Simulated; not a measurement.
**CdS: stress in a strained cell**

CdS is deformed so: equal xx and yy strain of -2 %. What stress and forces result, by LAPW, PAW and all-electron datasets made for the crystal?

Method: DFT PBEsol, scalar-relativistic.

## Step 1: The system as given

It takes space group P6_3mc (No. 186, hexagonal). Conventional cell: a = 4.135 Å, b = 4.135 Å, c = 6.749 Å, α = 90.00°, β = 90.00°, γ = 120.00°. Around Cd (site symmetry 3m) lie 4 S at 2.51 to 2.60 Å. S (site symmetry 3m) has 4 Cd at 2.51 to 2.60 Å as nearest neighbours.

Structure file:

```xyz
4
Lattice="4.1348 0.0000 0.0000 -2.0674 3.5808 0.0000 0.0000 0.0000 6.7490" Properties=species:S:1:pos:R:3 pbc="T T T"
Cd    0.0000    2.3872    0.0000
Cd    2.0674    1.1936    3.3745
S     0.0000    2.3872    2.5984
S     2.0674    1.1936    5.9729
```

Atoms are numbered in the order of the input: Cd1, Cd2, S3, S4.

## Step 2: The deformed structure

Space group P6_3mc before, P6_3mc after.

## Step 3: All-electron LAPW

The input, input.yaml:

```yaml
crystal:
  lattice:
    - [4.0521032193, 0.0, 0.0]
    - [-2.0260516097, 3.5092243267, 0.0]
    - [0.0, 0.0, 6.749]
  atoms:
    - { symbol: Cd, position: [0.3333333333, 0.6666666667, 0.0] }
    - { symbol: Cd, position: [0.6666666667, 0.3333333333, 0.5] }
    - { symbol: S, position: [0.3333333333, 0.6666666667, 0.385] }
    - { symbol: S, position: [0.6666666667, 0.3333333333, 0.885] }
kpoints:
  mp_grid: { grid: [7, 7, 4] }
  band_path:
    path:
      - [0.0, 0.0, 0.0]
      - [0.5, 0.0, 0.0]
      - [0.3333333333, 0.3333333333, 0.0]
      - [0.0, 0.0, 0.0]
      - [0.0, 0.0, 0.5]
      - [0.5, 0.0, 0.5]
      - [0.3333333333, 0.3333333333, 0.5]
      - [0.0, 0.0, 0.5]
      - [0.5, 0.0, 0.5]
    npoints: 5
scf:
  occupations: { method: fermi_dirac, width: 0.01 }
hamiltonian:
  xc: pbesol
  pseudopotentials: { kind: all_electron, lapw: { basis_error: 0.001 } }
output:
  forces: true
  stress: true
  eigenvalues: true
```

Launch:

```console
> dft run input.yaml --threads 1 --pin off --max-ram 6144MiB --backend cpu --events-out ev --progress --plain --runs-dir out
```

Log, shortened:

```text
LAPW: plane waves up to 8.275 Å⁻¹, error target 1.0e-3 eV per atom; small_component_spin mean_spin; S in spheres of 1.070 Å, 14 of its electrons in bands, Dirac shells []; Cd in spheres of 1.395 Å, 20 of its electrons in bands, Dirac shells []
[...]
Pseudopotentials: kind: all_electron
Pseudopotential: Cd, LAPW, valence charge 20, Koelling and Harmon's equation, gaussian nucleus
Pseudopotential: S, LAPW, valence charge 14, Koelling and Harmon's equation, gaussian nucleus
Functional definition: PBEsol
[...]
Crystal: 4 atoms, lattice volume = 95.969 Å³
Basis set: ecut = 260.9015480889753 eV, 929 PW (Γ), exchange–correlation at level 2
Bands: 41, of which v1, the nominal top of the filled ones, is band 34 counted from 1 (33 counted from 0)
Symmetry: 12 space group operations
Space group: P63mc (ITA 186), of the structure as read, at distance tolerance 4.6e-5 Å
k-points: 24 of 196 (time reversal used)
[...]
SCF iter   1: F=—  HF=-326024.660977 eV  |F-HF|=—  |Δ(HF+E_count)|=         —  Δρ=3.72e-2  dr2=2.59e0  ethr=3.80e-3  ⟨swp⟩=2.0  Hψ=6724  notcnv=0
[...]
the basis was enlarged: its passes take 162.3 KiB over the memory plan, 1 of 1 planned eigensolver slots
[...]
SCF iter   9: F=-326023.640187 eV  HF=-326023.640187 eV  |F-HF|=1.23e-8  |Δ(HF+E_count)|=   5.09e-7  Δρ=2.73e-6  dr2=1.10e-8  ethr=8.10e-10  ⟨swp⟩=3.0  Hψ=2911  notcnv=0
[...]
NSCF: frozen V_eff on 41 k-points
SCF converged after 9 iterations
Free energy (F): -326023.640187 eV
[...]
E sigma→0 (E₀):  -326023.640187 eV
Fermi energy:    8.750318 eV
[...]
--- Forces (eV/Å), atoms counted from 1 ---
  atom   1  Cd     0.00000000     0.00000000     0.42290914
  atom   2  Cd    -0.00000000    -0.00000000     0.42290914
  atom   3  S      0.00000000    -0.00000000    -0.42291188
  atom   4  S     -0.00000000     0.00000000    -0.42291188
[...]
--- Stress (GPa, compression-positive) ---
        3.861275      -0.000000       0.000000
        0.000000       3.861275       0.000000
        0.000000       0.000000      -0.863621
  P = ⅓ Tr σ = 2.2863 GPa (22.863 kbar)
--- Band table (eV; the first three rows and the last of 24) ---
[...]
```

Wall time 39 s (1 thread of Intel Xeon Platinum 8488C (Sapphire Rapids), shared host); peak memory 0.43 GiB.

In short: pressure 2.29 GPa; gap 1.15 eV, direct at Γ; largest force 0.423 eV/Å.

## Step 4: Frozen-core PAW

The input, input.yaml:

```yaml
crystal:
  lattice:
    - [4.0521032193, 0.0, 0.0]
    - [-2.0260516097, 3.5092243267, 0.0]
    - [0.0, 0.0, 6.749]
  atoms:
    - { symbol: Cd, position: [0.3333333333, 0.6666666667, 0.0] }
    - { symbol: Cd, position: [0.6666666667, 0.3333333333, 0.5] }
    - { symbol: S, position: [0.3333333333, 0.6666666667, 0.385] }
    - { symbol: S, position: [0.6666666667, 0.3333333333, 0.885] }
kpoints:
  mp_grid: { grid: [7, 7, 4] }
scf:
  occupations: { method: fermi_dirac, width: 0.01 }
hamiltonian:
  xc: pbesol
  pseudopotentials: { kind: paw }
output:
  forces: true
  stress: true
  eigenvalues: true
  efg: { contact_densities: true }
```

Launch:

```console
> dft run input.yaml --threads 1 --pin off --max-ram 6144MiB --backend cpu --events-out ev --progress --plain --runs-dir out
```

Log:

```text
Cd: output.efg is read without spin–orbit coupling, which moves field gradients at and beside such atoms by some per cent and up to a factor of two; PAW files take it under magnetization.noncollinear and magnetization.spin_orbit
Engine: dft
Pseudopotentials: kind: paw
Pseudopotential: Cd, paw, valence charge 20, recommended cutoff 420 eV (normal)
Pseudopotential: S, paw, valence charge 6, recommended cutoff 420 eV (normal)
[... 1 set-up line as earlier in the session ...]
  exchange = pbesol_x
  correlation = pbesol_c
Crystal: 4 atoms, lattice volume = 95.969 Å³
Basis set: ecut = 420 eV, 1883 PW (Γ), exchange–correlation on 60×60×96 points (8 copies of the dense FFT grid, shifted against one another)
Bands: 32, of which v1, the nominal top of the filled ones, is band 26 counted from 1 (25 counted from 0)
[... 2 set-up lines as earlier in the session ...]
k-points: 24 of 196 (time reversal used)
Non-local potential: Cd, projectors of the file, l = 0: 3, l = 1: 2, l = 2: 2, l = 3: 1
Non-local potential: S, projectors of the file, l = 0: 2, l = 1: 2, l = 2: 2
PAW form: soft (Blöchl's): semilocal exchange-correlation on the pseudo side does not see the compensation charge
PAW frozen core: Cd, regenerated for the run's functional, and the local potential with it (the file was generated under x = pbe(κ = 0.804, μ = 0.2195149727645171), c = pbe(β = 0.06672455060314922))
PAW frozen core: S, regenerated for the run's functional, and the local potential with it (the file was generated under x = pbe(κ = 0.804, μ = 0.2195149727645171), c = pbe(β = 0.06672455060314922))
PAW one-centre angular grid: Cd, 590 points (default); XC on 64 Gauss nodes
PAW one-centre angular grid: S, 110 points (default); XC on 64 Gauss nodes
Initial density: superposition of atomic densities (neutral atoms: chi_scale 0, normalization atom), corrected by the library's trained network
Initial wavefunctions: pseudopotential atomic-orbital guess
Functional: x = pbesol(κ = 0.804, μ = 0.12345679012345678), c = pbesol(β = 0.046)
SCF iter   1: F=—  HF=-18140.396585 eV  |F-HF|=—  |Δ(HF+E_count)|=         —  Δρ=5.23e-3  dr2=3.43e-2  ethr=1.77e-3  ⟨swp⟩=6.1  Hψ=3162  notcnv=0
preconditioner: auto → Resta (q_TF=auto, 2.463 Å⁻¹)  ε∞=4.8  [insulator: Δε(μ)=1.081 eV  Ē_g=11.678 eV  σ=0.010 eV  W_gap=1.00  n_scr=22 (ndim 8)  ℏωp=22.7 eV  f_vac=0.117  D(μ)=0.00/eV (n_scr^D=0)  ε∞_Penn≈4.8]
SCF iter   2: F=—  HF=-18140.388422 eV  |F-HF|=—  |Δ(HF+E_count)|=   8.16e-3  Δρ=2.02e-3  dr2=6.08e-3  ethr=6.59e-5  ⟨swp⟩=3.0  Hψ=1484  notcnv=0  defer=40
SCF iter   3: F=—  HF=-18140.386883 eV  |F-HF|=—  |Δ(HF+E_count)|=   1.54e-3  Δρ=4.73e-4  dr2=2.54e-4  ethr=1.17e-5  ⟨swp⟩=2.0  Hψ=1219  notcnv=0  defer=16
automatic band count: iteration 3 solves 31 bands in place of 32: the levels show a gap, and the empty bands left out lie too high to hold charge; the band table lists the bands solved (type scf.n_extra_bands for more)
SCF iter   4: F=—  HF=-18140.386936 eV  |F-HF|=—  |Δ(HF+E_count)|=   5.26e-5  Δρ=2.04e-4  dr2=5.51e-5  ethr=4.88e-7  ⟨swp⟩=2.3  Hψ=1158  notcnv=0  defer=16
SCF iter   5: F=—  HF=-18140.386967 eV  |F-HF|=—  |Δ(HF+E_count)|=   3.06e-5  Δρ=4.89e-5  dr2=3.04e-6  ethr=1.06e-7  ⟨swp⟩=2.6  Hψ=1242  notcnv=0  defer=16
SCF iter   6: F=—  HF=-18140.386973 eV  |F-HF|=—  |Δ(HF+E_count)|=   5.96e-6  Δρ=1.30e-5  dr2=2.26e-7  ethr=5.84e-9  ⟨swp⟩=2.0  Hψ=1158  notcnv=0  defer=16
SCF iter   7: F=-18140.386973 eV  HF=-18140.386973 eV  |F-HF|=3.24e-8  |Δ(HF+E_count)|=   5.70e-7  Δρ=3.01e-6  dr2=1.21e-8  ethr=1.92e-10  ⟨swp⟩=7.4  Hψ=3138  notcnv=0
SCF 1 converged in 7 iterations: F = -18140.386973 eV  dr2 = 1.21e-8
SCF converged after 7 iterations
Free energy (F): -18140.386973 eV
Harris-Foulkes:  -18140.386973 eV  (|F-HF|=3.24e-8)
Internal energy: -18140.386973 eV  (E = F + TS)
E sigma→0 (E₀):  -18140.386973 eV
Fermi energy:    7.883356 eV
--- Per-component energies (eV) ---
  E_band       = -998.187251
  E_kinetic    = 1224.534803
  E_local      = -7939.991145  (includes V_loc(G=0)·N_el)
  E_nonlocal   = 130.754162
  E_hartree    = 3646.454635
  E_xc         = -543.479216
  E_vxc        = -617.253823  (∫ρ·V_xc dr)
  E_paw        = -9196.224877  (= ΣΔE_a)
  E_vpaw       = -1089.141232  (= ΣTr[D̂ρ^β])
  E_aug_tail   = 0.000028  (compensation charges beyond the density's cutoff)
  E_ewald      = -5463.243179
  E_core_change = 0.807818  (= ΣΔE_core)
  E_smearing   = -0.000000  (= −TS)
  E_closure    = -0.000000  (closes the sum)
  Σ components = -18140.386973   (vs F -18140.386973, Δ=0.00e0)
--- Forces (eV/Å), atoms counted from 1 ---
  atom   1  Cd    -0.00000000     0.00000000     0.42243662
  atom   2  Cd     0.00000000     0.00000000     0.42243662
  atom   3  S     -0.00000000    -0.00000000    -0.42242620
  atom   4  S      0.00000000     0.00000000    -0.42242620
  max |Σ_I F_I| component: 2.08e-5 eV/Å
--- Stress (GPa, compression-positive) ---
        3.832055       0.000000      -0.000000
       -0.000000       3.832055      -0.000000
        0.000000       0.000000      -0.890066
  P = ⅓ Tr σ = 2.2580 GPa (22.580 kbar)
--- PAW observables at the nuclei: V_zz in 10²¹ V/m², potentials from the cell's mean, atoms counted from 1 ---
  atom   1  Cd V_zz =    +4.743820   η = 0.0000   by run symmetry: allowed
            electrostatic potential = -7704.404610 V   contact ρ = 1034376.931467 e/Å³
  atom   2  Cd V_zz =    +4.743820   η = 0.0000   by run symmetry: allowed
            electrostatic potential = -7704.404610 V   contact ρ = 1034376.931467 e/Å³
  atom   3  S  V_zz =    -0.335576   η = 0.0000   by run symmetry: allowed
            electrostatic potential = -1633.857098 V   contact ρ = 19699.147117 e/Å³
  atom   4  S  V_zz =    -0.335576   η = 0.0000   by run symmetry: allowed
            electrostatic potential = -1633.857098 V   contact ρ = 19699.147117 e/Å³
--- Band table (eV; the first three rows and the last of 24) ---
  k-point 0: bands = ["-93.9857", "-93.9857", "-55.0900", "-55.0893", "-55.0891", "-55.0891", "-55.0889", "-55.0889", "-5.3262", "-4.8847", "-0.5971", "-0.5971", "-0.5264", "-0.5264", "-0.4877", "-0.0749", "-0.0749", "0.0223", "0.0223", "0.3808", "2.7567", "6.5926", "6.5926", "7.1845", "7.3071", "7.3071", "8.4527", "10.0334", "13.7118", "13.7254", "13.7254"]
  k-point 1: bands = ["-93.9857", "-93.9857", "-55.0899", "-55.0894", "-55.0890", "-55.0890", "-55.0890", "-55.0890", "-5.2609", "-4.9478", "-0.5894", "-0.5894", "-0.5394", "-0.5394", "-0.4413", "-0.0583", "-0.0583", "0.0105", "0.0105", "0.1031", "3.3883", "6.1672", "6.6914", "6.6914", "7.1962", "7.1962", "9.3481", "10.1060", "13.2765", "13.7913", "13.7913"]
  k-point 2: bands = ["-93.9857", "-93.9857", "-55.0896", "-55.0896", "-55.0890", "-55.0890", "-55.0890", "-55.0890", "-5.1033", "-5.1033", "-0.5671", "-0.5671", "-0.5671", "-0.5671", "-0.2595", "-0.2595", "-0.0216", "-0.0216", "-0.0216", "-0.0216", "4.7064", "4.7064", "6.9377", "6.9377", "6.9377", "6.9377", "10.0988", "10.0988", "13.2278", "13.2278", "14.0546"]
  k-point 23: bands = ["-93.9857", "-93.9857", "-55.0897", "-55.0897", "-55.0894", "-55.0894", "-55.0893", "-55.0893", "-4.7393", "-4.7393", "-0.3527", "-0.3527", "-0.3097", "-0.3097", "-0.1186", "-0.1186", "-0.0353", "-0.0353", "0.5273", "0.5273", "3.0439", "3.0439", "4.7408", "4.7408", "6.0373", "6.0373", "11.4914", "11.4914", "13.2664", "13.2664", "13.8260"]
```

Wall time 5.4 s (1 thread of Intel Xeon Platinum 8488C (Sapphire Rapids), shared host); peak memory 0.42 GiB.

In short: pressure 2.26 GPa; gap on the k mesh 1.15 eV; largest force 0.422 eV/Å; Vzz Cd1 4.74 (η = 0.00), S3 -0.34 (η = 0.00) (10²¹ V/m²).

## Step 5: Datasets made for this crystal

Changes to input.yaml since step 4:

```diff
@@ -16,3 +16,3 @@
   xc: pbesol
-  pseudopotentials: { kind: paw }
+  pseudopotentials: { kind: all_electron, datasets: crystal }
 output:
```

Launch:

```console
> dft run input.yaml --threads 1 --pin off --max-ram 6144MiB --backend cpu --events-out ev --progress --plain --runs-dir out
```

Log:

```text
hamiltonian.pseudopotentials.datasets: crystal makes datasets for this crystal and solves the spheres of its atoms anew in each pass: cutoff 260.0 eV, the density's 1040.0 eV; for an error of 0.50 meV an atom under PBE, 2.0 meV for the cell; an energy difference from a run of another recipe may be off by several times the error for the cell, under r2SCAN by more, where some 0.1 meV an atom stays at smaller errors; S in spheres of 1.095 Å, 6 of its electrons in bands; Cd in spheres of 1.360 Å, 12 of its electrons in bands, 8 on its site; only band paths and densities of states list, in semicore columns, the levels of the semicore shells that are solved separately: 4s of Cd, 4p of Cd
Cd: output.efg is read without spin–orbit coupling, which moves field gradients at and beside such atoms by some per cent and up to a factor of two; PAW files take it under magnetization.noncollinear and magnetization.spin_orbit
[... 2 set-up lines as earlier in the session ...]
Pseudopotential: Cd, paw, valence charge 20, recommended cutoff 260 eV (normal), Koelling and Harmon's equation, gaussian nucleus
Pseudopotential: S, paw, valence charge 6, recommended cutoff 260 eV (normal), Koelling and Harmon's equation, gaussian nucleus
[... 3 set-up lines as earlier in the session ...]
Crystal: 4 atoms, lattice volume = 95.969 Å³
Basis set: ecut = 260 eV, 917 PW (Γ), exchange–correlation on 48×48×72 points (8 copies of the dense FFT grid, shifted against one another)
Bands: 22, of which v1, the nominal top of the filled ones, is band 18 counted from 1 (17 counted from 0)
[... 2 set-up lines as earlier in the session ...]
k-points: 24 of 196 (time reversal used)
Non-local potential: Cd, projectors of the file, l = 0: 1, l = 1: 1, l = 2: 2
Non-local potential: S, projectors of the file, l = 0: 1, l = 1: 1, l = 2: 2
[... 1 set-up line as earlier in the session ...]
PAW one-centre angular grid: Cd, 590 points (default); XC on its mesh's 1865 points in the sphere
PAW one-centre angular grid: S, 110 points (default); XC on its mesh's 1913 points in the sphere
Initial density: superposition of atomic densities (neutral atoms: chi_scale 0, normalization atom)
[... 2 set-up lines as earlier in the session ...]
iter 1 solved again at ethr=8.16e-3 eV; its pass at ethr=1.00e-1 eV (dr2=2.94e0 eV) is discarded
SCF iter   1: F=—  HF=-326024.561541 eV  |F-HF|=—  |Δ(HF+E_count)|=         —  Δρ=3.88e-2  dr2=2.91e0  ethr=8.16e-3  ⟨swp⟩=2.6  Hψ=2680  notcnv=0
preconditioner: auto → Resta (q_TF=auto, 2.317 Å⁻¹)  ε∞=5.7  [insulator: Δε(μ)=1.592 eV  Ē_g=10.492 eV  σ=0.010 eV  W_gap=1.00  n_scr=22 (ndim 8)  ℏωp=22.7 eV  f_vac=0.015  D(μ)=0.00/eV (n_scr^D=0)  ε∞_Penn≈5.7]
SCF iter   2: F=—  HF=-326023.778909 eV  |F-HF|=—  |Δ(HF+E_count)|=   7.83e-1  Δρ=1.81e-2  dr2=4.85e-1  ethr=8.08e-3  ⟨swp⟩=3.0  Hψ=1209  notcnv=0  defer=1
iter 3 solved again at ethr=8.93e-5 eV; its pass at ethr=1.35e-3 eV (dr2=3.21e-2 eV) is discarded
SCF iter   3: F=—  HF=-326023.640029 eV  |F-HF|=—  |Δ(HF+E_count)|=   1.39e-1  Δρ=6.06e-3  dr2=3.25e-2  ethr=8.93e-5  ⟨swp⟩=2.8  Hψ=2565  notcnv=0  defer=2
SCF iter   4: F=—  HF=-326023.640060 eV  |F-HF|=—  |Δ(HF+E_count)|=   3.10e-5  Δρ=2.60e-3  dr2=5.43e-3  ethr=8.93e-5  ⟨swp⟩=3.1  Hψ=1402  notcnv=0  defer=2
SCF iter   5: F=—  HF=-326023.641016 eV  |F-HF|=—  |Δ(HF+E_count)|=   9.56e-4  Δρ=8.00e-4  dr2=6.96e-4  ethr=1.51e-5  ⟨swp⟩=3.7  Hψ=1397  notcnv=0  defer=7
SCF iter   6: F=—  HF=-326023.641345 eV  |F-HF|=—  |Δ(HF+E_count)|=   3.29e-4  Δρ=4.13e-4  dr2=2.27e-4  ethr=1.93e-6  ⟨swp⟩=2.2  Hψ=1220  notcnv=0  defer=4
SCF iter   7: F=—  HF=-326023.641530 eV  |F-HF|=—  |Δ(HF+E_count)|=   1.85e-4  Δρ=1.03e-4  dr2=1.20e-5  ethr=6.29e-7  ⟨swp⟩=3.2  Hψ=1216  notcnv=0  defer=5
SCF iter   8: F=—  HF=-326023.641585 eV  |F-HF|=—  |Δ(HF+E_count)|=   5.50e-5  Δρ=3.44e-5  dr2=1.70e-6  ethr=3.34e-8  ⟨swp⟩=3.0  Hψ=1335  notcnv=0
SCF iter   9: F=-326023.641587 eV  HF=-326023.641587 eV  |F-HF|=8.82e-8  |Δ(HF+E_count)|=   1.80e-6  Δρ=6.40e-6  dr2=5.18e-8  ethr=4.71e-9  ⟨swp⟩=3.0  Hψ=1209  notcnv=0
SCF 1 converged in 9 iterations: F = -326023.641582 eV  dr2 = 5.18e-8
  Residual-converged pass: ⟨swp⟩=4.0  Hψ=1650  notcnv=0  max |occ|·‖R‖ = 6.7e-6 eV (tolerance 6.7e-6 eV)  dr2=5.33e-8  dr2_onsite=3.79e-8  max |Δocc| = 0.0e0
SCF converged after 9 iterations
Free energy (F): -326023.641582 eV
Harris-Foulkes:  -326023.641582 eV  (|F-HF|=8.82e-8)
Internal energy: -326023.641582 eV  (E = F + TS)
E sigma→0 (E₀):  -326023.641582 eV
Past the cutoff: the bands carry plane waves up to 1.75 times it, of which those up to 1.5 times it add -0.000258 eV an atom, each by itself; the spheres take 0.000383 eV an atom off the energy for waves past 1.75 times it
By the cutoff:   a pressure is off by up to 0.007 GPa (1.2 times the spheres' own share and the shells' term, over an atom's volume, and 0.004 GPa: a bound that held against runs at twice the plane waves)
Past the cutoffs: a stress includes 0.0008 GPa for waves and charges beyond them, in addition to the slope of what the spheres take
In the spheres:  the bands' charges fall short by 1.8e-6 e at most (sound up to 1e-3), those of shells solved beside the bands by 1.8e-7 e (sound up to 5e-4)
Fermi energy:    8.750253 eV
--- Per-component energies (eV) ---
  The terms above E_closure are by the made datasets' own strengths, without shells solved beside the bands.
--- Forces (eV/Å), atoms counted from 1 ---
  atom   1  Cd    -0.00000000    -0.00000000     0.42290373
  atom   2  Cd     0.00000000    -0.00000000     0.42290373
  atom   3  S     -0.00000000    -0.00000000    -0.42287938
  atom   4  S      0.00000000    -0.00000000    -0.42287938
  max |Σ_I F_I| component: 4.87e-5 eV/Å
--- Stress (GPa, compression-positive) ---
        3.858319       0.000000      -0.000000
        0.000000       3.858319       0.000000
        0.000000      -0.000000      -0.865877
  P = ⅓ Tr σ = 2.2836 GPa (22.836 kbar)
  It holds what live shells' own plane waves past their cutoff add
--- PAW observables at the nuclei: V_zz in 10²¹ V/m², potentials from the cell's mean, atoms counted from 1 ---
  atom   1  Cd V_zz =    +4.827343   η = 0.0000   by run symmetry: allowed
            electrostatic potential = -7702.402091 V   contact ρ = 1034347.173277 e/Å³
  atom   2  Cd V_zz =    +4.827343   η = 0.0000   by run symmetry: allowed
            electrostatic potential = -7702.402091 V   contact ρ = 1034347.173277 e/Å³
  atom   3  S  V_zz =    -0.336047   η = 0.0000   by run symmetry: allowed
            electrostatic potential = -1632.376493 V   contact ρ = 19717.086785 e/Å³
  atom   4  S  V_zz =    -0.336047   η = 0.0000   by run symmetry: allowed
            electrostatic potential = -1632.376493 V   contact ρ = 19717.086785 e/Å³
--- Band table (eV; the first three rows and the last of 24) ---
  k-point 0: bands = ["-4.4590", "-4.0175", "0.2682", "0.2682", "0.3388", "0.3388", "0.3774", "0.7900", "0.7900", "0.8872", "0.8872", "1.2458", "3.6245", "7.4592", "7.4592", "8.0509", "8.1736", "8.1736", "9.3200", "10.9009"]
  k-point 1: bands = ["-4.3937", "-4.0806", "0.2759", "0.2759", "0.3258", "0.3258", "0.4239", "0.8066", "0.8066", "0.8753", "0.8753", "0.9683", "4.2558", "7.0340", "7.5580", "7.5580", "8.0627", "8.0627", "10.2152", "10.9735"]
  k-point 2: bands = ["-4.2361", "-4.2361", "0.2982", "0.2982", "0.2982", "0.2982", "0.6057", "0.6057", "0.8433", "0.8433", "0.8433", "0.8433", "5.5736", "5.5736", "7.8043", "7.8043", "7.8043", "7.8043", "10.9660", "10.9660"]
  k-point 23: bands = ["-3.8720", "-3.8720", "0.5125", "0.5125", "0.5553", "0.5553", "0.7464", "0.7464", "0.8296", "0.8296", "1.3923", "1.3923", "3.9114", "3.9114", "5.6079", "5.6079", "6.9041", "6.9041", "12.3592", "12.3592"]
```

Run time: 16 s. Hardware: 1 thread of Intel Xeon Platinum 8488C (Sapphire Rapids), shared host; peak memory 0.75 GiB.

In short: pressure 2.28 GPa; gap on the k mesh 1.15 eV; largest force 0.423 eV/Å; Vzz Cd1 4.83 (η = 0.00), S3 -0.34 (η = 0.00) (10²¹ V/m²).

## Step 6: Stress and forces compared

Stress (GPa, compression positive):

| method | xx | yy | zz | yz | xz | xy |
| --- | --- | --- | --- | --- | --- | --- |
| LAPW | 3.86 | 3.86 | -0.86 | 0.00 | 0.00 | 0.00 |
| PAW | 3.83 | 3.83 | -0.89 | 0.00 | 0.00 | 0.00 |
| crystal datasets | 3.86 | 3.86 | -0.87 | 0.00 | 0.00 | 0.00 |

Forces (eV/Å):

| atom | LAPW x | LAPW y | LAPW z | PAW x | PAW y | PAW z | crystal datasets x | crystal datasets y | crystal datasets z |
| --- | --- | --- | --- | --- | --- | --- | --- | --- | --- |
| Cd1 | 0.000 | 0.000 | 0.423 | 0.000 | 0.000 | 0.422 | 0.000 | 0.000 | 0.423 |
| Cd2 | 0.000 | 0.000 | 0.423 | 0.000 | 0.000 | 0.422 | 0.000 | 0.000 | 0.423 |
| S3 | 0.000 | 0.000 | -0.423 | 0.000 | 0.000 | -0.422 | 0.000 | 0.000 | -0.423 |
| S4 | 0.000 | 0.000 | -0.423 | 0.000 | 0.000 | -0.422 | 0.000 | 0.000 | -0.423 |

| method | pressure (GPa) | gap on the k mesh (eV) | largest force (eV/Å) | Vzz Cd1 (10²¹ V/m²) | Vzz S3 (10²¹ V/m²) | SCF cycles, all passes |
| --- | --- | --- | --- | --- | --- | --- |
| LAPW | 2.29 | 1.15 | 0.423 | – | – | 9 |
| PAW | 2.26 | 1.15 | 0.422 | 4.74 | -0.34 | 7 |
| crystal datasets | 2.28 | 1.15 | 0.423 | 4.83 | -0.34 | 9 |

## Step 7: What came out

| quantity | value |
| --- | --- |
| pressure | LAPW 2.29, PAW 2.26, crystal datasets 2.28 GPa |
| largest shear or deviatoric stress (LAPW) | 3.15 GPa |

What this shows: The largest part of the stress beyond the pressure is 3.15 GPa in size, in the zz component; the atoms are carried along and not relaxed. No run of the undeformed cell stands beside it, so the pressure holds what the given cell had before the change. PAW: stress within 0.03 GPa of LAPW, forces within 1 meV/Å. Crystal datasets: stress within 0.01 GPa of LAPW, forces within 1 meV/Å.
